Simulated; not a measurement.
**B2Cl2F2H4N2: one molecule under many settings**

How do the results and run time of B2Cl2F2H4N2 respond when the settings are drawn wide?

Method: the settings change from run to run; program: unnamed code, Gaussian basis.

## 1. The molecule

The geometry comes from an earlier relaxation with PBE0-D4 in a triple-zeta def2 set; it is a stationary point, not always the lowest conformer.

SMILES `F[B@-]1(Cl)[NH2+][B@@-](F)(Cl)[NH2+]1`, 12 atoms, charge 0, spin multiplicity 1.

Atoms are counted from 1 here; the program's logs count them from 0.

Bond lengths: F1–B2 1.359 Å, B2–Cl3 1.820 Å, B2–N4 1.593 Å, B2–N8 1.593 Å, N4–B5 1.593 Å, N4–H9 1.015 Å, N4–H10 1.012 Å, B5–F6 1.359 Å, B5–Cl7 1.820 Å, B5–N8 1.593 Å, N8–H11 1.012 Å, N8–H12 1.015 Å. Angles: F1–B2–Cl3 115.5°, F1–B2–N4 111.3°, F1–B2–N8 111.3°, Cl3–B2–N4 112.2°, Cl3–B2–N8 112.2°, N4–B2–N8 91.9°, B2–N4–B5 88.0°, B2–N4–H9 113.6°, B2–N4–H10 115.4°, B5–N4–H9 113.6°, B5–N4–H10 115.4°, H9–N4–H10 109.6°, N4–B5–F6 111.3°, N4–B5–Cl7 112.2°, N4–B5–N8 91.9°, F6–B5–Cl7 115.5°, F6–B5–N8 111.3°, Cl7–B5–N8 112.2° and more.

## 2. B2PLYP/x2c-TZVPPall

Options: density fitting with def2-universal-jkfit, a grid of angular degree 47, the search for lower states set to off.

in.yaml reads:

```yaml
crystal:
  periodic: [false, false, false]
  atoms:
    - {symbol: F, position_ang: [-0.154403, -1.681409, -1.382967]}
    - {symbol: B, position_ang: [-0.569106, -0.534302, -0.783064]}
    - {symbol: Cl, position_ang: [-2.172211, 0.113984, -1.352175]}
    - {symbol: N, position_ang: [0.572570, 0.576301, -0.807033]}
    - {symbol: B, position_ang: [0.668669, 0.433744, 0.776596]}
    - {symbol: F, position_ang: [1.857481, -0.108012, 1.152054]}
    - {symbol: Cl, position_ang: [0.199131, 1.968479, 1.635765]}
    - {symbol: N, position_ang: [-0.496155, -0.652480, 0.803805]}
    - {symbol: H, position_ang: [1.414066, 0.283243, -1.292924]}
    - {symbol: H, position_ang: [0.285192, 1.486579, -1.143986]}
    - {symbol: H, position_ang: [-1.335192, -0.376520, 1.298365]}
    - {symbol: H, position_ang: [-0.193143, -1.564706, 1.129562]}
basis:
  gaussian: {orbitals: x2c-TZVPPall, fitting: {mean_field: def2-universal-jkfit}, final_grid: {core_spheres: 20, valence_spheres: 16, degree: 47}}
hamiltonian: {xc: {name: B2PLYP}}
scf: {lower_state_search: off}
```

The run is started by

```
dft run in.yaml --threads 4 --pin off --events-out ev --progress --plain --max-ram 11315MiB
```

Output:

```text
Functional definition: B2PLYP
  name "B2PLYP"
  cite "Grimme, J. Chem. Phys. 124, 034108 (2006) doi:10.1063/1.2148954"
  cite "Becke, Phys. Rev. A 38, 3098 (1988) doi:10.1103/PhysRevA.38.3098"
  cite "Lee, Yang & Parr, Phys. Rev. B 37, 785 (1988) doi:10.1103/PhysRevB.37.785"
  parameter a = 0.53
  parameter c = 0.27
  exchange = (1 - a)*b88_x + a*exact_x
  correlation = (1 - c)*lyp_c + c*(mp2_os + mp2_ss)
these checks for a lower state are left out or cut short: stability, starts, cluster_reference, orbital_swaps, neighbouring_geometries, increment
786 factors; integrals over basis functions are off by at most 1.7e0 eV
mean field evaluation 1: about -34941.2112 eV, gradient 6.3e1 eV
mean field evaluation 2: about -34941.2157 eV, gradient 6.3e1 eV
mean field evaluation 4: about -34947.9397 eV, gradient 3.8e0 eV
mean field evaluation 8: about -34947.9708 eV, gradient 9.2e-2 eV
mean field evaluation 16: about -34947.9708 eV, gradient 4.6e-6 eV
mean field -34947.97083318 eV, -1284.3142395339 hartree, gradient 4.6e-6 eV, S^2 0.000000; 0 other end points of the search recorded, 0 dependent functions left out
16 core orbitals not correlated: weight in the atoms' cores, before any rotation towards them, 1.000 or more for the frozen orbitals, at most 0.000 for the correlated occupied ones
reference -34947.97101112 eV, -1284.3142460731 hartree; 24, 24 occupied and 286, 286 virtual orbitals, 786 factors
second order -49.38668336 eV of doubles, -0.00000000 eV of singles
Total energy: -34961.30541563 eV, -1284.8042764004 hartree
Relativity: scalar
Checks for a lower state left out: stability, starts, cluster_reference, orbital_swaps, neighbouring_geometries, increment
```

Wall time 8 s (4 threads of Arm Neoverse V1, shared host); peak memory 0.64 GiB.

## 3. SVWN5/aug-cc-pVDZ

Changes to in.yaml since step 2:

```diff
@@ -16,4 +16,4 @@
 basis:
-  gaussian: {orbitals: x2c-TZVPPall, fitting: {mean_field: def2-universal-jkfit}, final_grid: {core_spheres: 20, valence_spheres: 16, degree: 47}}
-hamiltonian: {xc: {name: B2PLYP}}
-scf: {lower_state_search: off}
+  gaussian: {orbitals: aug-cc-pVDZ}
+hamiltonian: {xc: {name: SVWN5}}
+output: {forces: true}
```

The command is unchanged.

Output:

```text
Functional definition: SVWN5
  name "SVWN5"
  cite "Dirac, Proc. Camb. Phil. Soc. 26, 376 (1930) doi:10.1017/S0305004100016108"
  cite "Slater, Phys. Rev. 81, 385 (1951) doi:10.1103/PhysRev.81.385"
  cite "Vosko, Wilk & Nusair, Can. J. Phys. 58, 1200 (1980) doi:10.1139/p80-159"
  exchange = slater_x
  correlation = vwn5_c
2136 factors; their error is unknown
mean field evaluation 1: about -34715.5399 eV, gradient 9.6e1 eV
mean field evaluation 2: about -34665.3695 eV, gradient 1.7e2 eV
mean field evaluation 4: about -34732.8997 eV, gradient 1.4e1 eV
mean field evaluation 8: about -34733.3031 eV, gradient 2.9e-1 eV
mean field evaluation 16: about -34733.2339 eV, gradient 3.9e-4 eV
mean field -34733.23394422 eV, -1276.4228044186 hartree, gradient 5.4e-5 eV, S^2 0.000000; 0 other end points of the search recorded, 0 dependent functions left out
the calculation of the forces begins
reference -34733.23400646 eV, -1276.4228067059 hartree; 40, 40 occupied and 188, 188 virtual orbitals, 2136 factors
Total energy: -34733.23400646 eV, -1276.4228067059 hartree
Atom 0 at    -0.154403    -1.681409    -1.382967 Å, force     0.142318    -0.355124    -0.176409 eV/Å
Atom 1 at    -0.569106    -0.534302    -0.783064 Å, force    -0.009035     0.461174     0.345631 eV/Å
Atom 2 at    -2.172211     0.113984    -1.352175 Å, force     0.013473     0.003624     0.011797 eV/Å
Atom 3 at     0.572570     0.576301    -0.807033 Å, force    -0.409760    -0.487680     0.627883 eV/Å
Atom 4 at     0.668669     0.433744     0.776596 Å, force    -0.500901     0.076142    -0.274417 eV/Å
Atom 5 at     1.857481    -0.108012     1.152054 Å, force     0.365826    -0.180163     0.105348 eV/Å
Atom 6 at     0.199131     1.968479     1.635765 Å, force    -0.006073    -0.011516    -0.012723 eV/Å
Atom 7 at    -0.496155    -0.652480     0.803805 Å, force     0.424860     0.471776    -0.630030 eV/Å
Atom 8 at     1.414066     0.283243    -1.292924 Å, force     0.543080    -0.246090    -0.278293 eV/Å
Atom 9 at     0.285192     1.486579    -1.143986 Å, force    -0.240308     0.616933    -0.192177 eV/Å
Atom 10 at    -1.335192    -0.376520     1.298365 Å, force    -0.570659     0.237191     0.305697 eV/Å
Atom 11 at    -0.193143    -1.564706     1.129562 Å, force     0.247180    -0.586267     0.167691 eV/Å
Dipole moment:     0.126572    -0.133320    -0.017696 e Å
```

It took 3.3 s on 4 threads of Arm Neoverse V1, shared host; peak memory 0.6 GiB.

Largest force 0.894 eV/Å, dipole 0.89 D.

## 4. B97/x2c-TZVPPall

Set apart from the defaults: atoms shaken by 0.15 Å, high accuracy.

in.yaml reads:

```yaml
crystal:
  periodic: [false, false, false]
  atoms:
    - {symbol: F, position_ang: [-0.193728, -1.693253, -1.506728]}
    - {symbol: B, position_ang: [-0.492609, -0.828794, -1.039110]}
    - {symbol: Cl, position_ang: [-2.255704, 0.012368, -1.512796]}
    - {symbol: N, position_ang: [0.421768, 0.671565, -0.610462]}
    - {symbol: B, position_ang: [0.755669, 0.464352, 0.900211]}
    - {symbol: F, position_ang: [1.708460, -0.079626, 0.856172]}
    - {symbol: Cl, position_ang: [0.315975, 2.105927, 1.658394]}
    - {symbol: N, position_ang: [-0.553510, -0.663710, 0.639523]}
    - {symbol: H, position_ang: [1.431169, 0.150075, -1.566952]}
    - {symbol: H, position_ang: [0.306702, 1.407334, -1.255598]}
    - {symbol: H, position_ang: [-1.382667, -0.129570, 1.520785]}
    - {symbol: H, position_ang: [-0.305287, -1.539831, 1.029082]}
basis:
  gaussian: {orbitals: x2c-TZVPPall}
hamiltonian: {xc: {name: B97}}
accuracy: high
output: {forces: true}
```

The command is unchanged.

Output:

```text
Functional definition: B97
  name "B97"
  cite "Becke, J. Chem. Phys. 107, 8554 (1997) doi:10.1063/1.475007"
  parameter cx = 0.1943
  parameter cx0 = 0.8094
  parameter cx1 = 0.5073
  parameter cx2 = 0.7481
  parameter css0 = 0.1737
  parameter css1 = 2.3487
  parameter css2 = -2.4868
  parameter cos0 = 0.9454
  parameter cos1 = 0.7471
  parameter cos2 = -4.5961
  exchange = spin_sum(e_x_unif_s*poly(b97_u_x, cx0, cx1, cx2)) + cx*exact_x
  correlation = spin_sum(e_c_pw_same_spin*poly(b97_u_same, css0, css1, css2))
      + integral(e_c_pw_opposite_spin*poly(b97_u_opposite, cos0, cos1, cos2))
5664 factors; integrals over basis functions are off by at most 3.8e-8 eV
mean field evaluation 1: about -34940.5059 eV, gradient 9.1e1 eV
mean field evaluation 2: about -34898.2204 eV, gradient 1.5e2 eV
mean field evaluation 4: about -34955.6027 eV, gradient 1.1e1 eV
mean field evaluation 8: about -34956.0296 eV, gradient 1.6e0 eV
mean field evaluation 16: about -34956.0348 eV, gradient 1.1e-3 eV
mean field -34956.03481650 eV, -1284.6105854550 hartree, gradient 9.2e-8 eV, S^2 0.000000; 0 other end points of the search recorded, 0 dependent functions left out
the calculation of the forces begins
reference -34956.03481919 eV, -1284.6105855539 hartree; 40, 40 occupied and 286, 286 virtual orbitals, 5664 factors
Total energy: -34956.03481919 eV, -1284.6105855539 hartree
Relativity: scalar
Atom 0 at    -0.193728    -1.693253    -1.506728 Å, force    10.475071   -28.195825   -15.319137 eV/Å
Atom 1 at    -0.492609    -0.828794    -1.039110 Å, force   -12.482733    32.426707    18.027760 eV/Å
Atom 2 at    -2.255704     0.012368    -1.512796 Å, force     0.732301    -0.643631    -0.451841 eV/Å
Atom 3 at     0.421768     0.671565    -0.610462 Å, force     3.345281    -2.745141    -8.776210 eV/Å
Atom 4 at     0.755669     0.464352     0.900211 Å, force   -19.006646     9.118033    -3.063945 eV/Å
Atom 5 at     1.708460    -0.079626     0.856172 Å, force    20.086658   -10.542399     2.721989 eV/Å
Atom 6 at     0.315975     2.105927     1.658394 Å, force     0.201419    -0.580091     0.808359 eV/Å
Atom 7 at    -0.553510    -0.663710     0.639523 Å, force    -2.874496     1.388948     5.762879 eV/Å
Atom 8 at     1.431169     0.150075    -1.566952 Å, force    -2.244343     1.872917     3.428207 eV/Å
Atom 9 at     0.306702     1.407334    -1.255598 Å, force    -0.787963     1.845595    -0.281751 eV/Å
Atom 10 at    -1.382667    -0.129570     1.520785 Å, force     2.514936    -2.577272    -4.173387 eV/Å
Atom 11 at    -0.305287    -1.539831     1.029082 Å, force     0.040514    -1.367844     1.317078 eV/Å
Dipole moment:     0.579940    -0.554729     0.081681 e Å
```

It took 91 s on 4 threads of Arm Neoverse V1, shared host; peak memory 3.9 GiB.

Largest force 39.145 eV/Å, dipole 3.87 D.

## 5. B97M-V/def2-TZVPD

Set apart from the defaults: atoms shaken by 0.15 Å, finite nuclei.

in.yaml reads:

```yaml
crystal:
  periodic: [false, false, false]
  atoms:
    - {symbol: F, position_ang: [-0.179775, -1.492125, -1.360544]}
    - {symbol: B, position_ang: [-0.519614, -0.631698, -1.054593]}
    - {symbol: Cl, position_ang: [-2.057057, 0.118806, -1.121223]}
    - {symbol: N, position_ang: [0.528186, 0.394395, -0.790808]}
    - {symbol: B, position_ang: [1.000046, 0.579974, 0.740107]}
    - {symbol: F, position_ang: [1.679406, -0.076202, 1.251090]}
    - {symbol: Cl, position_ang: [0.251495, 1.907685, 1.310117]}
    - {symbol: N, position_ang: [-0.573025, -0.706386, 0.472543]}
    - {symbol: H, position_ang: [1.282623, 0.150579, -1.237854]}
    - {symbol: H, position_ang: [0.347642, 1.700312, -1.022084]}
    - {symbol: H, position_ang: [-0.970192, -0.363035, 1.321870]}
    - {symbol: H, position_ang: [-0.013514, -1.441972, 1.363696]}
basis:
  gaussian: {orbitals: def2-TZVPD, nuclear_model: gaussian}
hamiltonian: {xc: {name: B97M-V}}
```

Same command.

Output:

```text
Functional definition: B97M-V
  name "B97M-V"
  cite "Mardirossian & Head-Gordon, J. Chem. Phys. 142, 074111 (2015) doi:10.1063/1.4907719"
  cite "Becke, J. Chem. Phys. 107, 8554 (1997) doi:10.1063/1.475007"
  cite "Vydrov & Van Voorhis, J. Chem. Phys. 133, 244103 (2010) doi:10.1063/1.3521275"
  # Of w^i u^j: cxij and so on, Table III.
  parameter cx00 = 1.000
  parameter cx01 = 1.308
  parameter cx02 = 1.901
  parameter cx10 = 0.416
  parameter cx11 = 3.070
  parameter css00 = 1.000
  parameter css02 = -1.855
  parameter css10 = -5.668
  parameter css32 = -20.497
  parameter css42 = -20.364
  parameter cos00 = 1.000
  parameter cos01 = 1.573
  parameter cos03 = -6.298
  parameter cos10 = 2.535
  parameter cos32 = -6.427
  parameter b = 6.0
  parameter c = 0.01
  gx(w, u) = cx00 + cx01*u + cx02*u^2 + (cx10 + cx11*u)*w
  gss(w, u) = css00 + css02*u^2 + css10*w + (css32*w^3 + css42*w^4)*u^2
  gos(w, u) = cos00 + cos01*u + cos03*u^3 + cos10*w + cos32*w^3*u^2
  exchange = spin_sum(e_x_unif_s*gx(b97_w, b97_u_x))
  correlation = spin_sum(e_c_pw_mod_same_spin*gss(b97_w, b97_u_same))
      + integral(e_c_pw_mod_opposite_spin*gos(b97_w_opposite, b97_u_opposite)) + vv10(b, c)
1846 factors; their error is unknown
mean field evaluation 1: about -34844.2432 eV, gradient 1.1e2 eV
mean field evaluation 2: about -34662.4460 eV, gradient 2.6e2 eV
mean field evaluation 4: about -34864.4654 eV, gradient 2.6e1 eV
mean field evaluation 8: about -34865.6959 eV, gradient 2.0e-1 eV
mean field evaluation 16: about -34865.6847 eV, gradient 4.7e-4 eV
mean field -34865.68472417 eV, -1281.2902808035 hartree, gradient 2.6e-5 eV, S^2 0.000000; 0 other end points of the search recorded, 0 dependent functions left out
reference -34865.68483650 eV, -1281.2902849313 hartree; 40, 40 occupied and 316, 316 virtual orbitals, 1846 factors
Total energy: -34865.68483650 eV, -1281.2902849313 hartree
```

It took 27 s on 4 threads of Arm Neoverse V1, shared host; peak memory 0.91 GiB.

## 6. PBEsol/pcseg-2

Options: atoms shaken by 0.08 Å.

in.yaml reads:

```yaml
crystal:
  periodic: [false, false, false]
  atoms:
    - {symbol: F, position_ang: [-0.337870, -1.676789, -1.464611]}
    - {symbol: B, position_ang: [-0.633403, -0.557642, -0.636416]}
    - {symbol: Cl, position_ang: [-2.233655, 0.040823, -1.350741]}
    - {symbol: N, position_ang: [0.631366, 0.600568, -0.997850]}
    - {symbol: B, position_ang: [0.627010, 0.395426, 0.840810]}
    - {symbol: F, position_ang: [1.813832, -0.197768, 1.266716]}
    - {symbol: Cl, position_ang: [0.199850, 1.899143, 1.677654]}
    - {symbol: N, position_ang: [-0.447148, -0.617702, 0.705289]}
    - {symbol: H, position_ang: [1.445448, 0.219263, -1.354874]}
    - {symbol: H, position_ang: [0.405722, 1.492233, -1.084137]}
    - {symbol: H, position_ang: [-1.321787, -0.203069, 1.332531]}
    - {symbol: H, position_ang: [-0.229694, -1.549800, 1.177949]}
basis:
  gaussian: {orbitals: pcseg-2}
hamiltonian: {xc: {name: PBEsol}}
output: {forces: true}
```

Launched as before.

Output:

```text
Functional definition: PBEsol
  name "PBEsol"
  cite "Perdew et al., Phys. Rev. Lett. 100, 136406 (2008) doi:10.1103/PhysRevLett.100.136406"
  cite "Perdew, Burke & Ernzerhof, Phys. Rev. Lett. 77, 3865 (1996) doi:10.1103/PhysRevLett.77.3865"
  parent pbesol
  exchange = pbesol_x
  correlation = pbesol_c
1718 factors; their error is unknown
mean field evaluation 1: about -34779.4946 eV, gradient 9.7e1 eV
mean field evaluation 2: about -34726.3648 eV, gradient 1.7e2 eV
mean field evaluation 4: about -34796.4092 eV, gradient 1.6e1 eV
mean field evaluation 8: about -34796.8947 eV, gradient 8.1e-2 eV
mean field evaluation 16: about -34796.8047 eV, gradient 1.0e-3 eV
mean field -34796.80468388 eV, -1278.7589860114 hartree, gradient 2.6e-5 eV, S^2 0.000000; 0 other end points of the search recorded, 0 dependent functions left out
the calculation of the forces begins
reference -34796.80473393 eV, -1278.7589878507 hartree; 40, 40 occupied and 264, 264 virtual orbitals, 1718 factors
Total energy: -34796.80473393 eV, -1278.7589878507 hartree
Atom 0 at    -0.337870    -1.676789    -1.464611 Å, force     0.391969     0.398964     1.632665 eV/Å
Atom 1 at    -0.633403    -0.557642    -0.636416 Å, force    -0.141795     0.418033    -9.931402 eV/Å
Atom 2 at    -2.233655     0.040823    -1.350741 Å, force    -0.068137     0.417203     0.770779 eV/Å
Atom 3 at     0.631366     0.600568    -0.997850 Å, force    -2.358798    -5.590237     5.251841 eV/Å
Atom 4 at     0.627010     0.395426     0.840810 Å, force     3.403277     0.593502    -1.538378 eV/Å
Atom 5 at     1.813832    -0.197768     1.266716 Å, force    -0.685254     0.405687    -0.332891 eV/Å
Atom 6 at     0.199850     1.899143     1.677654 Å, force    -0.260214     0.463581     0.176438 eV/Å
Atom 7 at    -0.447148    -0.617702     0.705289 Å, force    -3.458441    -1.534941     9.362338 eV/Å
Atom 8 at     1.445448     0.219263    -1.354874 Å, force     2.146870    -0.593779    -1.265942 eV/Å
Atom 9 at     0.405722     1.492233    -1.084137 Å, force    -1.023774     5.270311    -1.316514 eV/Å
Atom 10 at    -1.321787    -0.203069     1.332531 Å, force     2.154576    -1.303582    -1.958524 eV/Å
Atom 11 at    -0.229694    -1.549800     1.177949 Å, force    -0.100279     1.055259    -0.850410 eV/Å
Dipole moment:     0.110991    -0.084110     0.469751 e Å
```

Run time: 4.7 s. Hardware: 4 threads of Arm Neoverse V1, shared host; peak memory 0.6 GiB.

Largest force 10.098 eV/Å, dipole 2.35 D.

## 7. PBE0-DH/aug-cc-pVDZ

Options: unrestricted orbitals, relativity set to none.

in.yaml reads:

```yaml
crystal:
  periodic: [false, false, false]
  atoms:
    - {symbol: F, position_ang: [-0.154403, -1.681409, -1.382967]}
    - {symbol: B, position_ang: [-0.569106, -0.534302, -0.783064]}
    - {symbol: Cl, position_ang: [-2.172211, 0.113984, -1.352175]}
    - {symbol: N, position_ang: [0.572570, 0.576301, -0.807033]}
    - {symbol: B, position_ang: [0.668669, 0.433744, 0.776596]}
    - {symbol: F, position_ang: [1.857481, -0.108012, 1.152054]}
    - {symbol: Cl, position_ang: [0.199131, 1.968479, 1.635765]}
    - {symbol: N, position_ang: [-0.496155, -0.652480, 0.803805]}
    - {symbol: H, position_ang: [1.414066, 0.283243, -1.292924]}
    - {symbol: H, position_ang: [0.285192, 1.486579, -1.143986]}
    - {symbol: H, position_ang: [-1.335192, -0.376520, 1.298365]}
    - {symbol: H, position_ang: [-0.193143, -1.564706, 1.129562]}
basis:
  gaussian: {orbitals: aug-cc-pVDZ}
magnetization: {spin_polarized: true, initial_magnetization: 0}
hamiltonian: {xc: {name: PBE0-DH}, pseudopotentials: {relativity: none}}
output: {forces: true}
```

Launched as before.

Output:

```text
Functional definition: PBE0-DH
  name "PBE0-DH"
  cite "Brémond & Adamo, J. Chem. Phys. 135, 024106 (2011) doi:10.1063/1.3604569"
  cite "Perdew, Burke & Ernzerhof, Phys. Rev. Lett. 77, 3865 (1996) doi:10.1103/PhysRevLett.77.3865"
  parameter a = 1/2
  parameter c = 1/8
  exchange = (1 - a)*pbe_x + a*exact_x
  correlation = (1 - c)*pbe_c + c*(mp2_os + mp2_ss)
2202 factors; integrals over basis functions are off by at most 5.7e-4 eV
mean field evaluation 1: about -34854.6040 eV, gradient 4.5e1 eV
mean field evaluation 2: about -34854.7265 eV, gradient 4.5e1 eV
mean field evaluation 4: about -34862.1069 eV, gradient 2.6e0 eV
mean field evaluation 8: about -34862.1470 eV, gradient 2.4e-1 eV
mean field evaluation 16: about -34862.1472 eV, gradient 3.2e-5 eV
mean field -34862.14723164 eV, -1281.1602803506 hartree, gradient 1.4e-6 eV, S^2 0.000000; 0 other end points of the search recorded, 0 dependent functions left out
16 core orbitals not correlated: weight in the atoms' cores, before any rotation towards them, 1.000 or more for the frozen orbitals, at most 0.000 for the correlated occupied ones
reference -34862.14726725 eV, -1281.1602816594 hartree; 24, 24 occupied and 188, 188 virtual orbitals, 2202 factors
second order -41.38470272 eV of doubles, -0.00000000 eV of singles
the calculation of the forces begins
Total energy: -34867.32035509 eV, -1281.3503891310 hartree
Atom 0 at    -0.154403    -1.681409    -1.382967 Å, force     0.152339    -0.394255    -0.199606 eV/Å
Atom 1 at    -0.569106    -0.534302    -0.783064 Å, force    -0.054372     0.448244     0.305674 eV/Å
Atom 2 at    -2.172211     0.113984    -1.352175 Å, force    -0.051328     0.003582    -0.031218 eV/Å
Atom 3 at     0.572570     0.576301    -0.807033 Å, force    -0.046621    -0.076211     0.084309 eV/Å
Atom 4 at     0.668669     0.433744     0.776596 Å, force    -0.480088     0.114916    -0.231046 eV/Å
Atom 5 at     1.857481    -0.108012     1.152054 Å, force     0.406982    -0.194931     0.121393 eV/Å
Atom 6 at     0.199131     1.968479     1.635765 Å, force     0.003531     0.046642     0.038023 eV/Å
Atom 7 at    -0.496155    -0.652480     0.803805 Å, force     0.067250     0.054492    -0.087226 eV/Å
Atom 8 at     1.414066     0.283243    -1.292924 Å, force    -0.013910    -0.016415     0.021149 eV/Å
Atom 9 at     0.285192     1.486579    -1.143986 Å, force    -0.003030    -0.005720     0.006017 eV/Å
Atom 10 at    -1.335192    -0.376520     1.298365 Å, force     0.005055     0.003696    -0.006239 eV/Å
Atom 11 at    -0.193143    -1.564706     1.129562 Å, force     0.014193     0.015961    -0.021231 eV/Å
Dipole moment:     0.123928    -0.130535    -0.017324 e Å
```

It took 60 s on 4 threads of Arm Neoverse V1, shared host; peak memory 1.5 GiB.

Largest force 0.545 eV/Å, dipole 0.87 D, ⟨S²⟩ 0.000.

(Continued in part 2 of 2.)
